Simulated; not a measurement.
# CuI: stress in a strained cell

CuI is deformed so: equal xx and yy strain of +2 %. What stress and forces result, by LAPW, PAW and all-electron datasets made for the crystal?

Computed with an electronic-structure code (DFT PBE, scalar-relativistic, unless a step's input says otherwise).

### 1 The system as given

The structure is orthorhombic, space group Cmcm (No. 63). The conventional cell has a = 7.466 Å, b = 7.422 Å, c = 4.307 Å, α = 90.00°, β = 90.00°, γ = 90.00°. Cu (site symmetry m2m) has 2 Cu at 2.46 Å and 3 I at 2.58 to 2.59 Å as nearest neighbours. I (site symmetry m2m) is surrounded by 3 Cu at 2.58 to 2.59 Å.

Coordinates:

```xyz
4
Lattice="3.7332 -3.7111 0.0000 3.7332 3.7111 0.0000 0.0000 0.0000 4.3070" Properties=species:S:1:pos:R:3 pbc="T T T"
Cu    3.7332    0.5905    3.2302
Cu    3.7332   -0.5905    1.0767
I     3.7332   -2.0043    3.2302
I     3.7332    2.0043    1.0767
```

Atoms are numbered in the order of the input: Cu1, Cu2, I3, I4.

### 2 The deformed structure

Space group Cmcm before, Cmcm after.

### 3 LAPW, all electrons

input.yaml

```yaml
crystal:
  lattice:
    - [3.8078309418, -3.7853080974, 0.0]
    - [3.8078309418, 3.7853080974, 0.0]
    - [0.0, 0.0, 4.30699767]
  atoms:
    - { symbol: Cu, position: [0.42043883, 0.57956117, 0.75] }
    - { symbol: Cu, position: [0.57956117, 0.42043883, 0.25] }
    - { symbol: I, position: [0.77004268, 0.22995732, 0.75] }
    - { symbol: I, position: [0.22995732, 0.77004268, 0.25] }
kpoints:
  mp_grid: { grid: [5, 5, 6] }
  band_path:
    path:
      - [0.0, 0.0, 0.0]
      - [0.5, 0.5, 0.0]
      - [0.4970513089, 0.5029486911, 0.0]
      - [-0.4970513089, 0.4970513089, 0.0]
      - [0.0, 0.0, 0.0]
      - [0.0, 0.0, 0.5]
      - [-0.4970513089, 0.4970513089, 0.5]
      - [0.4970513089, 0.5029486911, 0.5]
      - [0.5, 0.5, 0.5]
    npoints: 5
scf:
  occupations: { method: fermi_dirac, width: 0.02 }
hamiltonian:
  xc: pbe
  pseudopotentials: { kind: all_electron, lapw: { basis_error: 0.0005 } }
output:
  forces: true
  stress: true
  eigenvalues: true
```

Run with:

```sh
dft run input.yaml --threads 1 --pin off --max-ram 4096MiB --backend cpu --events-out ev --progress --plain --runs-dir out
```

The log of the run:

```text
LAPW: plane waves up to 9.507 Å⁻¹, error target 5.0e-4 eV per atom; small_component_spin mean_spin; Cu in spheres of 1.234 Å, 19 of its electrons in bands, Dirac shells []; I in spheres of 1.265 Å, 25 of its electrons in bands, Dirac shells []
Engine: dft
Pseudopotentials: kind: all_electron
Pseudopotential: Cu, LAPW, valence charge 19, Koelling and Harmon's equation, gaussian nucleus
Pseudopotential: I, LAPW, valence charge 25, Koelling and Harmon's equation, gaussian nucleus
Functional definition: PBE
  parameter kappa = 0.804
  parameter beta = 0.06672455060314922
  exchange = pbe_x(kappa = kappa, mu = beta*pi^2/3)
  correlation = pbe_c(beta = beta)
Crystal: 4 atoms, lattice volume = 124.161 Å³
Basis set: ecut = 344.33606211311957 eV, 1825 PW (Γ), exchange–correlation at level 2
Bands: 53, of which v1, the nominal top of the filled ones, is band 44 counted from 1 (43 counted from 0)
Symmetry: 8 space group operations
Space group: Cmcm (ITA 63), of the structure as read, at distance tolerance 5.0e-5 Å
k-points: 36 of 150
Non-local potential: Cu, projectors of the file, none
Non-local potential: I, projectors of the file, none
Initial density: superposition of atomic densities (chi_scale 0.1, normalization cell, long waves kept (reshape's long-wave potential 0.05 eV rms))
Initial wavefunctions: plane waves of lowest kinetic energy (no species holds an atomic orbital)
Functional: x = pbe(κ = 0.804, μ = 0.2195149727645171), c = pbe(β = 0.06672455060314922)
iter 1 solved again at ethr=6.47e-4 eV; its pass at ethr=1.00e-1 eV (dr2=5.70e-1 eV) is discarded
SCF iter   1: F=—  HF=-477353.415910 eV  |F-HF|=—  |Δ(HF+E_count)|=         —  Δρ=1.94e-2  dr2=5.74e-1  ethr=6.47e-4  ⟨swp⟩=2.4  Hψ=12399  notcnv=0
preconditioner: auto → Resta (q_TF=auto, 2.576 Å⁻¹)  ε∞=6.3  [insulator: Δε(μ)=0.252 eV  Ē_g=8.711 eV  σ=0.020 eV  W_gap=1.00  n_scr=30 (ndim 8)  ℏωp=20.0 eV  f_vac=0.265  D(μ)=0.00/eV (n_scr^D=0)  ε∞_Penn≈6.3]
SCF iter   2: F=—  HF=-477354.343211 eV  |F-HF|=—  |Δ(HF+E_count)|=   9.27e-1  Δρ=1.39e-2  dr2=6.72e-1  ethr=6.47e-4  ⟨swp⟩=3.1  Hψ=6479  notcnv=0  defer=1
SCF iter   3: F=—  HF=-477352.904544 eV  |F-HF|=—  |Δ(HF+E_count)|=    1.44e0  Δρ=7.43e-3  dr2=1.82e-1  ethr=6.47e-4  ⟨swp⟩=3.0  Hψ=5837  notcnv=0
SCF iter   4: F=—  HF=-477352.764328 eV  |F-HF|=—  |Δ(HF+E_count)|=   1.40e-1  Δρ=3.74e-3  dr2=2.48e-2  ethr=2.07e-4  ⟨swp⟩=3.0  Hψ=6058  notcnv=0
SCF iter   5: F=—  HF=-477352.750912 eV  |F-HF|=—  |Δ(HF+E_count)|=         —  Δρ=1.14e-3  dr2=2.67e-3  ethr=2.81e-5  ⟨swp⟩=2.0  Hψ=5581  notcnv=0
the basis was enlarged: its passes take 665.7 KiB over the memory plan, 1 of 1 planned eigensolver slots
iter 6 solved again at ethr=1.95e-7 eV; its pass at ethr=3.03e-6 eV (dr2=1.72e-4 eV) is discarded
SCF iter   6: F=—  HF=-477352.749575 eV  |F-HF|=—  |Δ(HF+E_count)|=   1.34e-3  Δρ=2.52e-4  dr2=1.72e-4  ethr=1.95e-7  ⟨swp⟩=2.0  Hψ=9655  notcnv=0
SCF iter   7: F=—  HF=-477352.749674 eV  |F-HF|=—  |Δ(HF+E_count)|=   9.92e-5  Δρ=1.34e-4  dr2=5.14e-5  ethr=1.95e-7  ⟨swp⟩=3.0  Hψ=5498  notcnv=0
SCF iter   8: F=—  HF=-477352.749736 eV  |F-HF|=—  |Δ(HF+E_count)|=   6.14e-5  Δρ=5.08e-5  dr2=8.07e-6  ethr=5.84e-8  ⟨swp⟩=3.0  Hψ=5709  notcnv=0
SCF iter   9: F=—  HF=-477352.749738 eV  |F-HF|=—  |Δ(HF+E_count)|=   2.69e-6  Δρ=2.14e-5  dr2=1.32e-6  ethr=9.18e-9  ⟨swp⟩=3.0  Hψ=5656  notcnv=0
SCF iter  10: F=—  HF=-477352.749739 eV  |F-HF|=—  |Δ(HF+E_count)|=   4.55e-7  Δρ=3.44e-6  dr2=1.71e-8  ethr=1.50e-9  ⟨swp⟩=3.0  Hψ=5780  notcnv=0
SCF iter  11: F=-477352.749739 eV  HF=-477352.749739 eV  |F-HF|=7.80e-9  |Δ(HF+E_count)|=   2.44e-9  Δρ=1.31e-6  dr2=3.63e-9  ethr=1.94e-11  ⟨swp⟩=3.0  Hψ=5838  notcnv=0
SCF 1 converged in 11 iterations: F = -477352.749739 eV  dr2 = 3.63e-9
NSCF: frozen V_eff on 41 k-points
SCF converged after 11 iterations
Free energy (F): -477352.749739 eV
Harris-Foulkes:  -477352.749739 eV  (|F-HF|=7.80e-9)
Internal energy: -477352.749739 eV  (E = F + TS)
E sigma→0 (E₀):  -477352.749739 eV
Fermi energy:    8.312429 eV
--- Per-component energies (eV) ---
  E_band       = -3815.492001
  E_kinetic    = 501504.102110
  E_xc         = -13562.782160
  E_electrostatic = -965294.069688  (all electrons and nuclei)
  E_smearing   = -0.000000  (= −TS)
  E_closure    = 0.000000  (closes the sum)
  E_atoms      = -477341.821958  (free atoms, spherical and without spin; not in F)
  Σ components = -477352.749739   (vs F -477352.749739, Δ=0.00e0)
  Basis errors (estimates in eV, not in F): energy 2.6e-4 per atom: plane waves 2.3e-4 (1.3e-4 summed), levels above the bands 4.5e-144, relativity 2.1e-8, radial functions 2.3e-5, core shells 4.2e-8; eigenvalues (radial functions only) 6.0e-7; not estimated: angular momenta, meshes, grids; target (lapw.basis_error) 5.0e-4; muffin-tin radii Cu 1.234 Å, I 1.265 Å
--- Forces (eV/Å), atoms counted from 1 ---
  atom   1  Cu     0.00000000     0.02993122     0.00000000
  atom   2  Cu     0.00000000    -0.02993122     0.00000000
  atom   3  I      0.00000000     0.16963210     0.00000000
  atom   4  I      0.00000000    -0.16963210     0.00000000
  max |Σ_I F_I| component: 0.00e0 eV/Å
--- Stress (GPa, compression-positive) ---
        0.659377       0.000000       0.000000
        0.000000      -0.407544       0.000000
        0.000000       0.000000       0.373602
  P = ⅓ Tr σ = 0.2085 GPa (2.085 kbar)
--- Band table (eV; the first three rows and the last of 36) ---
  k-point 0: bands = ["-167.9253", "-167.9253", "-114.9720", "-114.9720", "-114.9301", "-114.9301", "-114.8466", "-114.8466", "-104.0637", "-104.0558", "-61.5503", "-61.5096", "-61.4950", "-61.4858", "-61.3878", "-61.3801", "-37.7708", "-37.7707", "-37.7700", "-37.7696", "-37.6927", "-37.6925", "-37.6581", "-37.6578", "-37.6457", "-37.6452", "-5.8685", "-5.2137", "2.3767", "3.7190", "3.9681", "4.0529", "4.1137", "5.2823", "5.4292", "5.6205", "5.6919", "5.8172", "5.9098", "6.0702", "6.1327", "6.4125", "6.8909", "7.8400", "8.7830", "9.6756", "10.4061", "12.4253", "12.9307", "14.0133", "16.1458", "16.3211", "16.3739"]
  k-point 1: bands = ["-167.9253", "-167.9253", "-114.9720", "-114.9720", "-114.9301", "-114.9301", "-114.8466", "-114.8466", "-104.0632", "-104.0563", "-61.5480", "-61.5131", "-61.4940", "-61.4857", "-61.3873", "-61.3806", "-37.7707", "-37.7707", "-37.7701", "-37.7697", "-37.6926", "-37.6925", "-37.6581", "-37.6578", "-37.6456", "-37.6452", "-5.7811", "-5.2047", "2.4890", "3.7139", "3.7252", "3.8556", "4.1177", "5.1153", "5.3832", "5.3954", "5.7180", "5.7523", "5.8390", "6.0963", "6.3836", "6.3878", "6.7780", "7.2166", "9.4301", "9.8912", "11.1724", "12.8062", "13.0550", "14.3637", "14.5697", "15.0700", "16.1410"]
  k-point 2: bands = ["-167.9253", "-167.9253", "-114.9720", "-114.9720", "-114.9301", "-114.9301", "-114.8466", "-114.8466", "-104.0618", "-104.0578", "-61.5414", "-61.5217", "-61.4914", "-61.4862", "-61.3858", "-61.3820", "-37.7706", "-37.7706", "-37.7701", "-37.7698", "-37.6926", "-37.6925", "-37.6580", "-37.6579", "-37.6454", "-37.6451", "-5.5648", "-5.2202", "2.5979", "3.0234", "3.5470", "3.8820", "4.3003", "4.9553", "5.1275", "5.4508", "5.7042", "5.8288", "5.9391", "6.0371", "6.2988", "6.3050", "6.4672", "6.5297", "10.4294", "10.5676", "11.5675", "13.2600", "13.7166", "14.0108", "14.2478", "14.2717", "14.6879"]
  k-point 35: bands = ["-167.9253", "-167.9253", "-114.9720", "-114.9720", "-114.9301", "-114.9301", "-114.8466", "-114.8466", "-104.0598", "-104.0598", "-61.5320", "-61.5320", "-61.4884", "-61.4884", "-61.3839", "-61.3839", "-37.7706", "-37.7706", "-37.7700", "-37.7700", "-37.6925", "-37.6925", "-37.6580", "-37.6580", "-37.6452", "-37.6452", "-5.3012", "-5.3012", "2.4768", "2.4768", "3.7930", "3.7930", "4.4131", "4.4131", "5.1658", "5.1658", "5.7987", "5.7987", "5.9175", "5.9175", "6.1428", "6.1428", "6.3060", "6.3060", "11.0642", "11.0642", "12.1991", "12.1991", "14.8279", "14.8279", "16.0626", "16.0626", "17.0958"]
```

Run time: 1.9 min. Hardware: 1 thread of Arm Neoverse V2, shared host; peak memory 0.76 GiB.

In short: pressure 0.21 GPa; gap 0.94 eV, direct at Γ; largest force 0.170 eV/Å.

### 4 PAW on the default files

input.yaml

```yaml
crystal:
  lattice:
    - [3.8078309418, -3.7853080974, 0.0]
    - [3.8078309418, 3.7853080974, 0.0]
    - [0.0, 0.0, 4.30699767]
  atoms:
    - { symbol: Cu, position: [0.42043883, 0.57956117, 0.75] }
    - { symbol: Cu, position: [0.57956117, 0.42043883, 0.25] }
    - { symbol: I, position: [0.77004268, 0.22995732, 0.75] }
    - { symbol: I, position: [0.22995732, 0.77004268, 0.25] }
kpoints:
  mp_grid: { grid: [5, 5, 6] }
scf:
  occupations: { method: fermi_dirac, width: 0.02 }
hamiltonian:
  xc: pbe
  pseudopotentials: { kind: paw }
output:
  forces: true
  stress: true
  eigenvalues: true
  efg: { contact_densities: true }
```

Run with:

```sh
dft run input.yaml --threads 1 --pin off --max-ram 4096MiB --backend cpu --events-out ev --progress --plain --runs-dir out
```

The log of the run:

```text
I: output.efg is read without spin–orbit coupling, which moves field gradients at and beside such atoms by some per cent and up to a factor of two; PAW files take it under magnetization.noncollinear and magnetization.spin_orbit
[... 1 set-up line as earlier in the session ...]
Pseudopotentials: kind: paw
Pseudopotential: Cu, paw, valence charge 19, recommended cutoff 420 eV (normal)
Pseudopotential: I, paw, valence charge 17, recommended cutoff 420 eV (normal)
[... 5 set-up lines as earlier in the session ...]
Crystal: 4 atoms, lattice volume = 124.161 Å³
Basis set: ecut = 420 eV, 2423 PW (Γ), exchange–correlation on 72×72×60 points (8 copies of the dense FFT grid, shifted against one another)
Bands: 44, of which v1, the nominal top of the filled ones, is band 36 counted from 1 (35 counted from 0)
[... 2 set-up lines as earlier in the session ...]
k-points: 36 of 150
Non-local potential: Cu, projectors of the file, l = 0: 3, l = 1: 2, l = 2: 3, l = 3: 1
Non-local potential: I, projectors of the file, l = 0: 2, l = 1: 2, l = 2: 2, l = 3: 2
PAW form: soft (Blöchl's): semilocal exchange-correlation on the pseudo side does not see the compensation charge
PAW one-centre angular grid: Cu, 590 points (default); XC on 64 Gauss nodes
PAW one-centre angular grid: I, 590 points (default); XC on 64 Gauss nodes
Initial density: superposition of atomic densities (neutral atoms: chi_scale 0, normalization atom), corrected by the library's trained network
Initial wavefunctions: pseudopotential atomic-orbital guess
[... 1 set-up line as earlier in the session ...]
SCF iter   1: F=—  HF=-28276.559759 eV  |F-HF|=—  |Δ(HF+E_count)|=         —  Δρ=2.11e-3  dr2=3.93e-3  ethr=1.77e-3  ⟨swp⟩=8.1  Hψ=7055  notcnv=0  defer=2
preconditioner: auto → Resta (q_TF=auto, 2.491 Å⁻¹)  ε∞=6.0  [insulator: Δε(μ)=0.956 eV  Ē_g=8.905 eV  σ=0.020 eV  W_gap=1.00  n_scr=30 (ndim 8)  ℏωp=20.0 eV  f_vac=0.210  D(μ)=0.00/eV (n_scr^D=0)  ε∞_Penn≈6.0]
SCF iter   2: F=—  HF=-28276.561043 eV  |F-HF|=—  |Δ(HF+E_count)|=   1.28e-3  Δρ=1.69e-3  dr2=2.23e-3  ethr=5.46e-6  ⟨swp⟩=2.2  Hψ=3043  notcnv=0  defer=115
SCF iter   3: F=—  HF=-28276.560862 eV  |F-HF|=—  |Δ(HF+E_count)|=   1.81e-4  Δρ=8.86e-4  dr2=9.96e-4  ethr=3.10e-6  ⟨swp⟩=2.0  Hψ=2190  notcnv=0  defer=79
automatic band count: iteration 3 solves 43 bands in place of 44: the levels show a gap, and the empty bands left out lie too high to hold charge; the band table lists the bands solved (type scf.n_extra_bands for more)
SCF iter   4: F=—  HF=-28276.560932 eV  |F-HF|=—  |Δ(HF+E_count)|=   6.98e-5  Δρ=3.33e-4  dr2=1.72e-4  ethr=1.38e-6  ⟨swp⟩=2.0  Hψ=2068  notcnv=0  defer=79
SCF iter   5: F=—  HF=-28276.561004 eV  |F-HF|=—  |Δ(HF+E_count)|=   7.16e-5  Δρ=1.35e-4  dr2=3.80e-5  ethr=2.39e-7  ⟨swp⟩=2.0  Hψ=2013  notcnv=0  defer=79
SCF iter   6: F=—  HF=-28276.561024 eV  |F-HF|=—  |Δ(HF+E_count)|=   2.00e-5  Δρ=5.62e-5  dr2=4.15e-6  ethr=5.28e-8  ⟨swp⟩=2.0  Hψ=2116  notcnv=0  defer=79
SCF iter   7: F=—  HF=-28276.561026 eV  |F-HF|=—  |Δ(HF+E_count)|=   2.47e-6  Δρ=1.88e-5  dr2=3.40e-7  ethr=5.76e-9  ⟨swp⟩=2.0  Hψ=2182  notcnv=0  defer=79
SCF iter   8: F=-28276.561026 eV  HF=-28276.561026 eV  |F-HF|=8.11e-9  |Δ(HF+E_count)|=   2.08e-7  Δρ=5.98e-6  dr2=2.97e-8  ethr=1.39e-10  ⟨swp⟩=10.4  Hψ=7285  notcnv=0
SCF 1 converged in 8 iterations: F = -28276.561026 eV  dr2 = 2.97e-8
SCF converged after 8 iterations
Free energy (F): -28276.561026 eV
Harris-Foulkes:  -28276.561026 eV  (|F-HF|=8.11e-9)
Internal energy: -28276.561026 eV  (E = F + TS)
E sigma→0 (E₀):  -28276.561026 eV
Fermi energy:    7.292286 eV
--- Per-component energies (eV) ---
  E_band       = -1838.080631
  E_kinetic    = 977.887962
  E_local      = -17159.332972  (includes V_loc(G=0)·N_el)
  E_nonlocal   = 621.561450
  E_hartree    = 7989.653016
  E_xc         = -430.627635
  E_vxc        = -482.101598  (∫ρ·V_xc dr)
  E_paw        = -12979.260524  (= ΣΔE_a)
  E_vpaw       = -1775.425288  (= ΣTr[D̂ρ^β])
  E_aug_tail   = 0.000596  (compensation charges beyond the density's cutoff)
  E_ewald      = -7296.442920
  E_smearing   = -0.000000  (= −TS)
  E_closure    = 0.000000  (closes the sum)
  Σ components = -28276.561026   (vs F -28276.561026, Δ=0.00e0)
--- Forces (eV/Å), atoms counted from 1 ---
  atom   1  Cu     0.00000000     0.03108262     0.00000000
  atom   2  Cu     0.00000000    -0.03108262     0.00000000
  atom   3  I      0.00000000     0.17208195     0.00000000
  atom   4  I      0.00000000    -0.17208195     0.00000000
  max |Σ_I F_I| component: 0.00e0 eV/Å
--- Stress (GPa, compression-positive) ---
        0.660404       0.000000       0.000000
        0.000000      -0.420251       0.000000
        0.000000       0.000000       0.368622
  P = ⅓ Tr σ = 0.2029 GPa (2.029 kbar)
--- PAW observables at the nuclei: V_zz in 10²¹ V/m², potentials from the cell's mean, atoms counted from 1 ---
  atom   1  Cu V_zz =    +4.115032   η = 0.5970   by run symmetry: allowed
            electrostatic potential = -3753.590389 V   contact ρ = 147548.580361 e/Å³
  atom   2  Cu V_zz =    +4.115032   η = 0.5970   by run symmetry: allowed
            electrostatic potential = -3753.590389 V   contact ρ = 147548.580361 e/Å³
  atom   3  I  V_zz =   -43.111523   η = 0.5380   by run symmetry: allowed
            electrostatic potential = -8886.492168 V   contact ρ = 1603929.092639 e/Å³
  atom   4  I  V_zz =   -43.111523   η = 0.5380   by run symmetry: allowed
            electrostatic potential = -8886.492168 V   contact ρ = 1603929.092639 e/Å³
--- Band table (eV; the first three rows and the last of 36) ---
  k-point 0: bands = ["-105.0825", "-105.0747", "-62.5742", "-62.5314", "-62.5168", "-62.5096", "-62.3958", "-62.3881", "-38.7964", "-38.7963", "-38.7950", "-38.7945", "-38.7069", "-38.7066", "-38.6669", "-38.6667", "-38.6520", "-38.6515", "-6.8865", "-6.2313", "1.3564", "2.6966", "2.9460", "3.0374", "3.0925", "4.2654", "4.4053", "4.6048", "4.6779", "4.7924", "4.8948", "5.0569", "5.1161", "5.3974", "5.8685", "6.8181", "7.7646", "8.6588", "9.3865", "11.4052", "11.9100", "12.9951", "15.1298"]
  k-point 1: bands = ["-105.0820", "-105.0752", "-62.5718", "-62.5353", "-62.5159", "-62.5091", "-62.3952", "-62.3886", "-38.7963", "-38.7963", "-38.7950", "-38.7946", "-38.7068", "-38.7067", "-38.6669", "-38.6667", "-38.6519", "-38.6515", "-6.7990", "-6.2223", "1.4687", "2.6925", "2.7035", "2.8346", "3.1021", "4.0908", "4.3673", "4.3786", "4.6999", "4.7319", "4.8235", "5.0826", "5.3685", "5.3719", "5.7550", "6.1937", "8.4116", "8.8743", "10.1533", "11.7860", "12.0358", "13.3442", "13.5527"]
  k-point 2: bands = ["-105.0806", "-105.0766", "-62.5650", "-62.5444", "-62.5135", "-62.5091", "-62.3938", "-62.3900", "-38.7962", "-38.7961", "-38.7951", "-38.7948", "-38.7068", "-38.7067", "-38.6669", "-38.6668", "-38.6517", "-38.6515", "-6.5826", "-6.2378", "1.5776", "2.0032", "2.5258", "2.8599", "3.2846", "3.9393", "4.1035", "4.4269", "4.6877", "4.8149", "4.9236", "5.0223", "5.2758", "5.2899", "5.4515", "5.5052", "9.4105", "9.5507", "10.5482", "12.2428", "12.6997", "12.9930", "13.2280"]
  k-point 35: bands = ["-105.0786", "-105.0786", "-62.5553", "-62.5553", "-62.5108", "-62.5108", "-62.3919", "-62.3919", "-38.7961", "-38.7961", "-38.7950", "-38.7950", "-38.7068", "-38.7068", "-38.6669", "-38.6669", "-38.6515", "-38.6515", "-6.3187", "-6.3187", "1.4565", "1.4565", "2.7716", "2.7716", "3.3971", "3.3971", "4.1423", "4.1423", "4.7831", "4.7831", "4.9029", "4.9029", "5.1187", "5.1187", "5.2900", "5.2900", "10.0446", "10.0446", "11.1826", "11.1826", "13.8093", "13.8093", "15.0430"]
```

Wall time 10 s (1 thread of Arm Neoverse V2, shared host); peak memory 0.5 GiB.

Result: pressure 0.20 GPa; gap on the k mesh 0.95 eV; largest force 0.172 eV/Å; Vzz Cu1 4.12 (η = 0.60), I3 -43.1 (η = 0.54) (10²¹ V/m²).

(Continued in part 2 of 2.)
